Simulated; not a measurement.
# AgB2 (P6/mmm): exact exchange against the cheap answer (a further series)

How far do hybrid functionals move AgB2 (P6/mmm) from its cheap description, and at what price?

Program: an electronic-structure code. Level of theory: DFT at several levels, plane waves, PAW. These are calculated values, not measurements.

2 further runs of the same task are left out: 1 that didn't finish, 1 set aside as unsound or not needed. Runs told in other sessions of the task aren't counted.

### Step 1. Starting point

The structure is hexagonal, space group P6/mmm (No. 191). The conventional cell has a = 2.844 Å, b = 2.844 Å, c = 3.605 Å, α = 90.00°, β = 90.00°, γ = 120.00°. Ag (site symmetry 6/mmm) has 12 B at 2.44 Å in its first shell of neighbours. Around B (site symmetry -6m2) lie 3 B at 1.64 Å and 6 Ag at 2.44 Å.

Coordinates:

```
CELL_PARAMETERS angstrom
2.84426 0.00000 0.00000
-1.42213 2.46320 0.00000
0.00000 0.00000 3.60454
ATOMIC_POSITIONS crystal
Ag 0.00000 0.00000 0.00000
B 0.33333 0.66667 0.50000
B 0.66667 0.33333 0.50000
```

An earlier run on this cell at PBE gave 58.68 GPa at 8.418 Å³/atom (10×10×8 mesh), a metal on this mesh. The cell is compressed at this level.

The cell stays fixed from here on.

Levels to run, all on a 8×8×6 mesh: HSE06 form (fraction 0.15); HSE06 form (screening 0.4 Å⁻¹); HISS. Hardware: 4 threads of Arm Neoverse V1, shared host.

An earlier series ran PBE on this mesh: volume 8.418 Å³/atom, pressure 58.75 GPa, a metal on this mesh.

### Step 2. HSE06 form (fraction 0.15)

File input.yaml:

```yaml
crystal:
  lattice:
    - [2.8442575066, 0.0, 0.0]
    - [-1.4221287533, 2.4631992556, 0.0]
    - [0.0, 0.0, 3.6045385983]
  atoms:
    - { symbol: Ag, position: [0.0, 0.0, 0.0] }
    - { symbol: B, position: [0.3333333333, 0.6666666667, 0.5] }
    - { symbol: B, position: [0.6666666667, 0.3333333333, 0.5] }
basis:
  ecutwfc: 420
  ecutrho_ratio: 4
kpoints:
  mp_grid: { grid: [8, 8, 6] }
hamiltonian:
  xc: { preset: hse06, exx: { coeff: 0.15, omega: 0.20787 } }
scf:
  occupations: { method: gaussian, width: 0.05 }
  n_extra_bands: 10
output:
  forces: true
  stress: true
  eigenvalues: true
  populations: true
  dos: { projected: true, de: 0.02 }
```

Command:

```sh
> dft run input.yaml --threads 4 --pin off --max-ram 8192MiB --backend cpu --events-out ev --progress --plain --runs-dir out
```

Standard output:

```text
Warning: output.stress: scf.convergence.dr2_threshold = 1e-7 eV (the SCF's general default) is looser than the 3e-10 eV advised for a printed stress (1e-10 eV for each atom of the cell: 3). What an SCF threshold leaves in a stress goes as its square root, and in the free energy as the threshold itself, and one threshold admits the most on a small cell: of the crystals measured, under no hybrid functional and no lock of the moments, on runs that ended without the residual-converged pass, on stresses that held no estimate of that error, the worst erred by over 100 MPa in a component at 1e-7 eV an atom and by under 5 at 1e-10. Set scf.convergence.dr2_threshold to 3e-10 eV or tighter. The threshold is an SCF's pass mark: one that does not reach it within its budget of iterations ends unconverged, or closes short of it on a stop that the run arms, and scf.convergence.dr2_threshold's page says what that costs each kind of run
Warning: output.stress: scf.exx.energy_threshold = 1e-6 eV is looser than the 3e-8 eV advised for a stress under a hybrid functional (1e-8 eV for each atom of the cell: 3). Every SCF of the exchange loop can meet its threshold on dr2 while the loop round them stops early: no threshold on dr2 bounds what that leaves in the stress. Set scf.exx.energy_threshold to 3e-8 eV or tighter. The threshold is the loop's pass mark: a loop that does not reach it within its budget of cycles ends unconverged, and scf.exx.energy_threshold's page has the law
Warning: RAYON_NUM_THREADS=4 ignored (pool sized by the plan → 4); use --threads N
scf.n_extra_bands = 10 over 13 filled bands (N_el = 25.0): the run solves 23 bands
Engine: dft, aarch64-unknown-linux-gnu
Pseudopotentials: kind: paw
Pseudopotential: Ag, paw, valence charge 19, recommended cutoff 420 eV (normal), Ag.paw
Pseudopotential: B, paw, valence charge 3, recommended cutoff 420 eV (normal), B.paw
Functional definition: unnamed
  parameter a_1 = 0.15
  parameter omega_1 = 0.20787/angstrom
  exchange = pbe_x + (-a_1)*pbe_x_sr(omega_1) + a_1*exact_x_sr(omega_1)
  correlation = pbe_c
Crystal: 3 atoms, lattice volume = 25.253 Å³
Basis set: ecut = 420 eV, 493 PW (Γ), exchange–correlation on 40×40×50 points (8 copies of the dense FFT grid, shifted against one another)
Bands: 23, of which v1, the nominal top of the filled ones, is band 13 counted from 1 (12 counted from 0)
Symmetry: 24 space group operations
Space group: P6/mmm (ITA 191), of the structure as read, at distance tolerance 2.9e-5 Å
k-points: 40 of 384
Non-local potential: Ag, projectors of the file, l = 0: 3, l = 1: 2, l = 2: 2, l = 3: 1
Non-local potential: B, projectors of the file, l = 0: 2, l = 1: 2, l = 2: 1
PAW form: soft (Blöchl's): semilocal exchange-correlation on the pseudo side does not see the compensation charge
PAW frozen core: Ag, regenerated for the run's functional, and the local potential with it (the file was generated under x = pbe(κ = 0.804, μ = 0.2195149727645171), c = pbe(β = 0.06672455060314922))
PAW frozen core: B, regenerated for the run's functional, and the local potential with it (the file was generated under x = pbe(κ = 0.804, μ = 0.2195149727645171), c = pbe(β = 0.06672455060314922))
PAW one-centre angular grid: Ag, 590 points (default); XC on 96 Gauss nodes
PAW one-centre angular grid: B, 110 points (default); XC on 64 Gauss nodes
Initial density: superposition of atomic densities (neutral atoms: chi_scale 0, normalization atom), corrected by the library's trained network
Initial wavefunctions: pseudopotential atomic-orbital guess
Functional: x = pbe(κ = 0.804, μ = 0.2195149727645171), c = pbe(β = 0.06672455060314922), warm-up for x = pbe(κ = 0.804, μ = 0.2195149727645171) + 0.15 (exact − pbe) at short range (hse, ω = 0.20787 Å⁻¹), c = pbe(β = 0.06672455060314922)
SCF iter   1: F=—  HF=-7899.830341 eV  |F-HF|=—  |Δ(HF+E_count)|=         —  Δρ=6.42e-3  dr2=1.41e-2  ethr=1.77e-3  ⟨swp⟩=8.0  Hψ=4070  notcnv=0
preconditioner: auto → none  [metal: Δε(μ)=0.008 eV  Ē_g=19.203 eV  σ=0.050 eV  W_gap=0.09  n_scr=8 (ndim 8)  ℏωp=30.5 eV  f_vac=0.000  D(μ)=1.56/eV (n_scr^D=20)  sad-step TF]
SCF iter   2: F=—  HF=-7899.828607 eV  |F-HF|=—  |Δ(HF+E_count)|=   1.73e-3  Δρ=4.60e-3  dr2=9.31e-3  ethr=5.64e-5  ⟨swp⟩=2.6  Hψ=1567  notcnv=0  defer=6
iter 3 solved again at ethr=1.56e-6 eV; its pass at ethr=3.72e-5 eV (dr2=3.89e-4 eV) is discarded
SCF iter   3: F=—  HF=-7899.825511 eV  |F-HF|=—  |Δ(HF+E_count)|=   3.10e-3  Δρ=1.52e-3  dr2=3.79e-4  ethr=1.56e-6  ⟨swp⟩=2.0  Hψ=3307  notcnv=0  defer=1
SCF iter   4: F=—  HF=-7899.825358 eV  |F-HF|=—  |Δ(HF+E_count)|=   1.53e-4  Δρ=3.67e-4  dr2=2.33e-5  ethr=1.52e-6  ⟨swp⟩=3.0  Hψ=1717  notcnv=0  defer=1
SCF iter   5: F=—  HF=-7899.825355 eV  |F-HF|=—  |Δ(HF+E_count)|=   2.34e-6  Δρ=5.92e-5  dr2=5.52e-7  ethr=9.31e-8  ⟨swp⟩=2.2  Hψ=1426  notcnv=0  defer=1
SCF iter   6: F=—  HF=-7899.825355 eV  |F-HF|=—  |Δ(HF+E_count)|=   5.18e-8  Δρ=8.60e-6  dr2=4.90e-9  ethr=2.21e-9  ⟨swp⟩=3.0  Hψ=1662  notcnv=0  defer=1
SCF iter   7: F=-7899.825355 eV  HF=-7899.825355 eV  |F-HF|=1.22e-10  |Δ(HF+E_count)|=   3.67e-9  Δρ=1.26e-6  dr2=1.82e-10  ethr=1.96e-11  ⟨swp⟩=3.0  Hψ=1799  notcnv=0  defer=1
SCF 1 converged in 7 iterations: F = -7899.825355 eV  dr2 = 1.82e-10
Initial density: handed on by an earlier stage of this run
Initial wavefunctions: those handed on with the density
Functional: x = pbe(κ = 0.804, μ = 0.2195149727645171) + 0.15 (exact − pbe) at short range (hse, ω = 0.20787 Å⁻¹), c = pbe(β = 0.06672455060314922)
Exchange kernel: α = 0.1500, screened, ω = 0.2079 Å⁻¹, Wigner–Seitz truncation, v(0) = 1046.3938 eV·Å³, q-mesh 8×8×6, nearest image of the exchange supercell L = 21.63 Å, pair-density grid 15×15×18, without the augmentation charges, whose exchange is taken in its separable form by FFT convolution over the k-point mesh (sized by the pseudopotential files, 18×18×25 at the most), smooth part of the exact exchange by density-matrix convolution
Frozen-core exchange: fock
iter 1 solved again at ethr=1.11e-4 eV; its pass at ethr=1.00e-1 eV (dr2=2.77e-2 eV) is discarded
SCF iter   1: F=—  HF=-7901.852698 eV  |F-HF|=—  |Δ(HF+E_count)|=         —  Δρ=9.37e-3  dr2=3.12e-2  ethr=1.11e-4  ⟨swp⟩=3.7  Hψ=3802  notcnv=0
preconditioner: auto → none  [insulator: Δε(μ)=0.055 eV  Ē_g=20.584 eV  σ=0.050 eV  W_gap=0.54  n_scr=8 (ndim 8)  ℏωp=30.5 eV  f_vac=0.000  D(μ)=0.91/eV (n_scr^D=2)]
SCF iter   2: F=—  HF=-7901.846700 eV  |F-HF|=—  |Δ(HF+E_count)|=   6.00e-3  Δρ=6.08e-3  dr2=1.11e-2  ethr=1.11e-4  ⟨swp⟩=3.0  Hψ=2141  notcnv=0
SCF iter   3: F=—  HF=-7901.844105 eV  |F-HF|=—  |Δ(HF+E_count)|=   2.60e-3  Δρ=1.22e-3  dr2=2.63e-4  ethr=3.29e-5  ⟨swp⟩=3.0  Hψ=1791  notcnv=0
SCF iter   4: F=—  HF=-7901.845124 eV  |F-HF|=—  |Δ(HF+E_count)|=   1.02e-3  Δρ=4.90e-4  dr2=6.40e-5  ethr=6.74e-7  ⟨swp⟩=3.0  Hψ=1520  notcnv=0  defer=1
SCF iter   5: F=-7901.845106 eV  HF=-7901.845106 eV  |F-HF|=1.35e-7  |Δ(HF+E_count)|=   1.76e-5  Δρ=4.51e-5  dr2=4.99e-7  ethr=2.46e-7  ⟨swp⟩=2.8  Hψ=1485  notcnv=0
SCF 2 stopped early in 5 iterations: F = -7901.845106 eV  dr2 = 4.99e-7
hybrid outer 1: dexx = +1.171e-3 eV, tail = 2.70e-6 eV
Exchange kernel: α = 0.1500, screened, ω = 0.2079 Å⁻¹, Wigner–Seitz truncation, v(0) = 1046.3938 eV·Å³, q-mesh 8×8×6, nearest image of the exchange supercell L = 21.63 Å, pair-density grid 15×15×18, without the augmentation charges, whose exchange is taken in its separable form by FFT convolution over the k-point mesh (sized by the pseudopotential files, 18×18×25 at the most), smooth part of the exact exchange by density-matrix convolution
Frozen-core exchange: fock
SCF iter   1: F=—  HF=-7901.845124 eV  |F-HF|=—  |Δ(HF+E_count)|=         —  Δρ=3.76e-5  dr2=2.63e-7  ethr=5.40e-8  ⟨swp⟩=5.7  Hψ=2781  notcnv=0
preconditioner: auto → none  [insulator: Δε(μ)=0.059 eV  Ē_g=20.497 eV  σ=0.050 eV  W_gap=0.56  n_scr=8 (ndim 8)  ℏωp=30.5 eV  f_vac=0.000  D(μ)=0.93/eV (n_scr^D=8)]
SCF iter   2: F=-7901.845124 eV  HF=-7901.845124 eV  |F-HF|=2.28e-10  |Δ(HF+E_count)|=   5.79e-8  Δρ=7.82e-6  dr2=6.12e-9  ethr=1.00e-9  ⟨swp⟩=3.0  Hψ=1562  notcnv=0
SCF 3 converged in 2 iterations: F = -7901.845124 eV  dr2 = 6.12e-9
  Residual-converged pass: ⟨swp⟩=3.0  Hψ=1646  notcnv=0  max |occ|·‖R‖ = 2.3e-6 eV (tolerance 2.4e-6 eV)  dr2=6.12e-9  dr2_onsite=1.31e-9  max |Δocc| = 1.8e-11
hybrid outer 2: dexx = +2.206e-8 eV, tail = 1.54e-8 eV, Δε = 1.04e-3 eV (about 9.51e-5 eV left of the loop's levels)
hybrid SCF converged: 2 outer / 7 inner (+7 warm-up), last move |dexx| = 2.21e-8 eV, tail = 1.54e-8 eV
Stability not checked: this state was not tested for a lower state beside it, because the functional holds exact exchange (a hybrid, or Hartree-Fock), whose exchange loop this test does not read (fock_operator; see scf.lower_state_search)
Free energy (F): -7901.845124 eV
Frozen-core exchange: fock
Harris-Foulkes:  -7901.845124 eV  (|F-HF|=2.28e-10)
Internal energy: -7901.843963 eV  (E = F + TS)
E sigma→0 (E₀):  -7901.844543 eV
Entropy (-TS):   -0.001161 eV (-0.387 meV/atom)
Fermi energy:    17.973029 eV
--- Per-component energies (eV) ---
  E_band       = -197.064374
  E_kinetic    = 636.007258
  E_local      = -2393.749317  (includes V_loc(G=0)·N_el)
  E_nonlocal   = 106.642284
  E_hartree    = 1112.304561
  E_xc         = -223.399730
  E_vxc        = -277.947283  (∫ρ·V_xc dr)
  E_exx        = -54.639898  (= α·E_x^exact, valence–valence)
  E_paw        = -4037.315148  (= ΣΔE_a)
  E_vpaw       = -383.345552  (= ΣTr[D̂ρ^β])
  E_aug_tail   = 0.000300  (compensation charges beyond the density's cutoff)
  E_ewald      = -3047.329124
  E_core_change = -0.365148  (= ΣΔE_core)
  E_smearing   = -0.001161  (= −TS)
  E_closure    = -0.000001  (closes the sum)
  Σ components = -7901.845124   (vs F -7901.845124, Δ=9.09e-13)
--- Forces (eV/Å), atoms counted from 1 ---
  atom   1  Ag     0.00000000     0.00000000     0.00000000
  atom   2  B      0.00000000    -0.00000000     0.00000000
  atom   3  B      0.00000000     0.00000000     0.00000000
  max |Σ_I F_I| component: 0.00e0 eV/Å
--- Stress (GPa, compression-positive) ---
       57.497149      -0.000000       0.000000
       -0.000000      57.497149       0.000000
        0.000000       0.000000      58.049216
  P = ⅓ Tr σ = 57.6812 GPa (576.812 kbar)
--- Band table (eV; the first three rows and the last of 40) ---
  k-point 0: bands = ["-77.6973", "-40.3547", "-40.3529", "-40.3529", "2.8073", "10.1922", "11.3321", "11.3321", "12.7893", "12.7893", "13.1145", "19.4385", "19.4385", "21.6764", "26.1043", "26.1043", "28.8018", "30.3026", "37.2053", "38.0571", "38.0571", "41.8849", "41.9089"]
  k-point 1: bands = ["-77.6973", "-40.3563", "-40.3528", "-40.3528", "3.0954", "9.8447", "11.3949", "11.3949", "12.4779", "12.7041", "12.7041", "19.2503", "19.2503", "23.1456", "26.5732", "26.5732", "28.4261", "30.7693", "36.1312", "38.4211", "38.4211", "40.5315", "41.9208"]
  k-point 2: bands = ["-77.6972", "-40.3596", "-40.3524", "-40.3524", "3.8400", "8.6891", "11.5271", "11.5271", "11.8720", "12.5409", "12.5409", "18.8770", "18.8770", "26.3820", "27.6519", "27.6519", "27.9495", "31.4330", "33.9872", "37.3888", "39.1330", "39.1330", "39.6989"]
  k-point 39: bands = ["-77.6796", "-40.4910", "-40.4469", "-40.3375", "7.4372", "8.5354", "10.6115", "11.1783", "11.5131", "12.7791", "15.6199", "15.9724", "17.2253", "19.5909", "23.1754", "29.9692", "31.9676", "33.4145", "33.8237", "33.9256", "41.9851", "42.1238", "42.3108"]
--- Löwdin populations: 3 sites ---
  site symbol       q [e]
     0     Ag     17.9834
     1      B      3.4793
     2      B      3.4793
  spilling = 0.002322 (of n_electrons = 25.000000)
```

Wall time 13 s (4 threads of Arm Neoverse V1, shared host); peak memory 1.4 GiB.

Read off: volume 8.418 Å³/atom, pressure 57.68 GPa, metallic.

The density of states, summed over windows 1 eV wide (Fermi level at zero):

```csv
from,to,total,Ag 4d,B 2p
-7,-6,3.06,2.37,0.60
-6,-5,1.75,1.52,0.20
-5,-4,1.63,1.29,0.28
-4,-3,1.24,0.67,0.46
-3,-2,0.94,0.35,0.50
-2,-1,0.88,0.27,0.50
-1,0,1.27,0.28,0.86
0,1,0.62,0.09,0.48
1,2,0.21,0.04,0.14
2,3,0.34,0.05,0.21
3,4,0.36,0.04,0.24
4,5,0.58,0.05,0.30
5,6,0.51,0.02,0.22
```

Below -7 eV the file holds 4.3 more states, down to its end at -10 eV.

The projection uses the shells of the potentials' files: it has no valence p orbitals on Ag, so such weight is missing from the shares.

[end of part 1 of 2]
